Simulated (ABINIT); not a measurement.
# Tl3Cu (Pm-3m) in ABINIT: settings compared, part 2 of 2

ABINIT 10.8.3 (patched build). Earlier steps stand in the parts before.

## 3. Positron lifetime, PBEsol

run.abi

```
# Datasets
ndtset 2

# Pseudopotentials
pp_dirpath "./"
pseudos "Tl.GGA_PBE-JTH.xml, Cu.GGA_PBE-JTH.xml"

# Structure
acell 3*1.0
rprim
     8.9138343504     0.0000000000     0.0000000000
     0.0000000000     8.9138343504     0.0000000000
     0.0000000000     0.0000000000     8.9138343504
ntypat 2
znucl 81 29
natom 4
typat 1 1 1 2
xred
            1/2            1/2            0.0
            1/2            0.0            1/2
            0.0            1/2            1/2
            0.0            0.0            0.0

# Plane-wave basis
ecut 26.0
pawecutdg 33.8

# Exchange and correlation
ixc -116133

# SCF cycle
nstep 80

# Output
iomode 3
prteig 0
prtebands 0
prtwf 0

# Dataset 1: electrons
kptopt1 1
ngkpt1 4 4 4
nshiftk1 1
shiftk1 0.0 0.0 0.0
nband1 35
occopt1 3
tsmear1 0.136 eV
tolvrs1 1.0e-10
prtden1 1

# Dataset 2: positron in the electrons' density
positron2 1
ixcpositron2 11
getden2 1
kptopt2 0
nkpt2 1
kpt2 0.0 0.0 0.0
nband2 1
occopt2 2
occ2 1.0
posocc2 1.0
toldfe2 1.0e-7
nline2 10
nnsclo2 2
optforces2 0
optstress2 0
prtden2 0
```

Potentials or basis: JTH PAW PBE v2.0.

On the command line:

```bash
$ abinit run.abi > log 2>&1
```

run.abo:

```text
.Version 10.8.3 of ABINIT
 DATASET    1 : space group Pm -3 m (#221); Bravais cP (primitive cubic)
================================================================================
 Values of the parameters that define the memory need for DATASET  1.
     intxc =       0    ionmov =       0      iscf =      17    lmnmax =      18
     lnmax =       6     mgfft =      45  mpssoang =       3    mqgrid =    3001
     natom =       4  nloc_mem =       2    nspden =       1   nspinor =       1
    nsppol =       1      nsym =      48    n1xccc =       1    ntypat =       2
    occopt =       3   xclevel =       2
       mpw =        4524          nfft =       91125          nkpt =          10
 PAW method is used; the additional fine FFT grid is defined by:
   mgfftf=        48    nfftf =    110592
================================================================================
================================================================================

 DATASET    2 : space group Pm -3 m (#221); Bravais cP (primitive cubic)
================================================================================
 Values of the parameters that define the memory need for DATASET  2.
     intxc =       0    ionmov =       0      iscf =      17    lmnmax =      18
     lnmax =       6     mgfft =      45  mpssoang =       3    mqgrid =    3001
     natom =       4  nloc_mem =       2    nspden =       1   nspinor =       1
    nsppol =       1      nsym =      48    n1xccc =       1    ntypat =       2
    occopt =       2   xclevel =       2
       mpw =        2229          nfft =       91125          nkpt =           1
 PAW method is used; the additional fine FFT grid is defined by:
   mgfftf=        48    nfftf =    110592
================================================================================
================================================================================

--------------------------------------------------------------------------------
------------- Echo of variables that govern the present computation ------------
--------------------------------------------------------------------------------
 -outvars: echo values of preprocessed input variables --------
            acell      1.0000000000E+00  1.0000000000E+00  1.0000000000E+00 Bohr
              amu      2.04383300E+02  6.35460000E+01
             ecut      2.60000000E+01 Hartree
           getden1          0
           getden2          1
              ixc     -116133
      ixcpositron1          1
      ixcpositron2         11
           jdtset        1    2
           kptopt1          1
           kptopt2          0
         kptrlatt        4    0    0      0    4    0      0    0    4
          kptrlen1     3.56553374E+01
          kptrlen2     3.00000000E+01
            natom           4
            nband1         35
            nband2          1
           ndtset           2
            ngfft          45      45      45
          ngfftdg          48      48      48
             nkpt1         10
             nkpt2          1
            nline1          4
            nline2         10
           nnsclo1          0
           nnsclo2          2
            nstep          80
             nsym          48
           ntypat           2
           occopt1          3
           occopt2          2
        optforces1          2
        optforces2          0
        optstress1          1
        optstress2          0
        pawecutdg      3.38000000E+01 Hartree
         positron1          0
         positron2          1
           prtden1          1
           prtden2          0
        prtebands           0
           prteig           0
            prtwf           0
            rprim      8.9138343504E+00  0.0000000000E+00  0.0000000000E+00
[... 367 lines left out ...]
   Ref.: P.A. Sterne and J.H. Kaiser, Phys. Rev. B 43, 13892 (1991)
 # Enhancement factor of Sterne & Kaiser
   Ref.: P.A. Sterne and J.H. Kaiser, Phys. Rev. B 43, 13892 (1991)

 Positron lifetime                         (ps)   =  1.91072191E+02
 Positron lifetime with IPM for core elec. (ps)   =  1.92580258E+02
 Annihilation rate                         (ns-1) =  5.23362397E+00
 Annihilation rate with IPM for core elec. (ns-1) =  5.19264025E+00

 Annihilation rate core/valence decomposition:
   Core    contribution to ann.rate          (ns-1) =  2.33422051E-01
   Valence contribution to ann.rate          (ns-1) =  5.00020192E+00
   Core    contribution to ann.rate with IPM (ns-1) =  1.71371388E-01
   Valence contribution to ann.rate with IPM (ns-1) =  5.02126886E+00

 Annihilation rate PAW decomposition:
   Plane-wave contribution to ann.rate          (ns-1) =  4.84474819E+00
   Plane-wave valence contribution to ann.rate  (ns-1) =  4.79058825E+00
   On-site core contribution to ann.rate        (ns-1) =  1.79262115E-01
   On-site valence contribution to ann.rate     (ns-1) =  2.09613670E-01
   Plane-wave contribution to ann.rate with IPM (ns-1) =  4.82441883E+00
   Plane-wave core contrb. to ann.rate with IPM (ns-1) =  1.87131546E-02

      (*) IPM=Independent particle Model

================================================================================

 ----iterations are completed or convergence reached----

 Mean square residual over all n,k,spin=   39.137E-13; max=  39.137E-13
 reduced coordinates (array xred) for    4 atoms
       0.500000000000      0.500000000000      0.000000000000
       0.500000000000      0.000000000000      0.500000000000
       0.000000000000      0.500000000000      0.500000000000
       0.000000000000      0.000000000000      0.000000000000
 rms dE/dt=  0.0000E+00; max dE/dt=  0.0000E+00; dE/dt below (all hartree)
    1       0.000000000000      0.000000000000      0.000000000000
    2       0.000000000000      0.000000000000      0.000000000000
    3       0.000000000000      0.000000000000      0.000000000000
    4       0.000000000000      0.000000000000      0.000000000000

 cartesian coordinates (angstrom) at end:
    1      2.35849899839798     2.35849899839798     0.00000000000000
    2      2.35849899839798     0.00000000000000     2.35849899839798
    3      0.00000000000000     2.35849899839798     2.35849899839798
    4      0.00000000000000     0.00000000000000     0.00000000000000
 length scales=  1.000000000000  1.000000000000  1.000000000000 bohr
              =  0.529177210544  0.529177210544  0.529177210544 angstroms
 Fermi (or HOMO) energy (hartree) =  -0.43147   Average Vxc (hartree)=  -0.32022
 Eigenvalues (hartree) for nkpt=   1  k points:
 kpt#   1, nband=  1, wtk=  1.00000, kpt=  0.0000  0.0000  0.0000 (reduced coord)
  -0.43147

--- !EnergyTerms
iteration_state     : {dtset: 2, }
comment             : Components of total free energy in Hartree
kinetic             :  9.61258280339237E-02
local_psp           : -5.66044559693780E-01
PAW spherical_terms :  9.60260209247893E-03
positronic          : -4.60316129567369E-01
electronic          : -3.51621811652416E+02
electron_positron_interaction:  2.85628089770657E-02
total_energy        : -3.52053564973006E+02
total_energy_eV     : -9.57986553575503E+03
...

--- !EnergyTermsDC
iteration_state     : {dtset: 2, }
comment             : '"Double-counting" decomposition of free energy'
band_energy         : -4.31469423703509E-01
PAW spherical_terms :  0.00000000000000E+00
electron_positron_dc: -2.85628093891604E-02
positronic          : -4.60032233092628E-01
electronic          : -3.51621811652416E+02
electron_positron_interaction:  2.85628089770657E-02
total_energy_dc     : -3.52053281076531E+02
total_energy_dc_eV  : -9.57985781053840E+03
...

== END DATASET(S) ==============================================================
================================================================================

 -outvars: echo values of variables after computation  --------
            acell      1.0000000000E+00  1.0000000000E+00  1.0000000000E+00 Bohr
           etotal1    -3.5162181165E+02
           etotal2    -3.5205328108E+02
            fcart1    -0.0000000000E+00 -0.0000000000E+00 -0.0000000000E+00
                      -0.0000000000E+00 -0.0000000000E+00 -0.0000000000E+00
                      -0.0000000000E+00 -0.0000000000E+00 -0.0000000000E+00
                      -0.0000000000E+00 -0.0000000000E+00 -0.0000000000E+00
            fcart2     9.9999999999E+99  9.9999999999E+99  9.9999999999E+99
                       9.9999999999E+99  9.9999999999E+99  9.9999999999E+99
                       9.9999999999E+99  9.9999999999E+99  9.9999999999E+99
                       9.9999999999E+99  9.9999999999E+99  9.9999999999E+99
            rprim      8.9138343504E+00  0.0000000000E+00  0.0000000000E+00
                       0.0000000000E+00  8.9138343504E+00  0.0000000000E+00
                       0.0000000000E+00  0.0000000000E+00  8.9138343504E+00
           strten1     1.2618286837E-04  1.2618286837E-04  1.2618286837E-04
                       0.0000000000E+00  0.0000000000E+00  0.0000000000E+00
           strten2     9.9999999999E+99  9.9999999999E+99  9.9999999999E+99
                       9.9999999999E+99  9.9999999999E+99  9.9999999999E+99
           xangst      2.3584989984E+00  2.3584989984E+00  0.0000000000E+00
                       2.3584989984E+00  0.0000000000E+00  2.3584989984E+00
                       0.0000000000E+00  2.3584989984E+00  2.3584989984E+00
                       0.0000000000E+00  0.0000000000E+00  0.0000000000E+00
             xred      5.0000000000E-01  5.0000000000E-01  0.0000000000E+00
                       5.0000000000E-01  0.0000000000E+00  5.0000000000E-01
                       0.0000000000E+00  5.0000000000E-01  5.0000000000E-01
                       0.0000000000E+00  0.0000000000E+00  0.0000000000E+00
 Calculation completed.
```

Wall time 81 s (1 thread of Intel Xeon Platinum 8488C (Sapphire Rapids), shared host); peak memory 0.15 GiB.

The run converged, but some of its settings lie outside the range that counts as converged (typed here: dg_ha = 33.8), so its numbers aren't taken as properties of the crystal.

Results:

```
Free energy                                               : -9568.1169 eV
Pressure                                                  : -3.7 GPa
Band gap on the k mesh                                    : none (metal or under the smearing width)
Positron lifetime, core in the independent-particle model : 193 ps
Positron lifetime                                         : 191 ps
```

Caveat: the PAW basis is incomplete for the positron; the PAW data sets were made with another functional, which shifts forces and pressure a little.
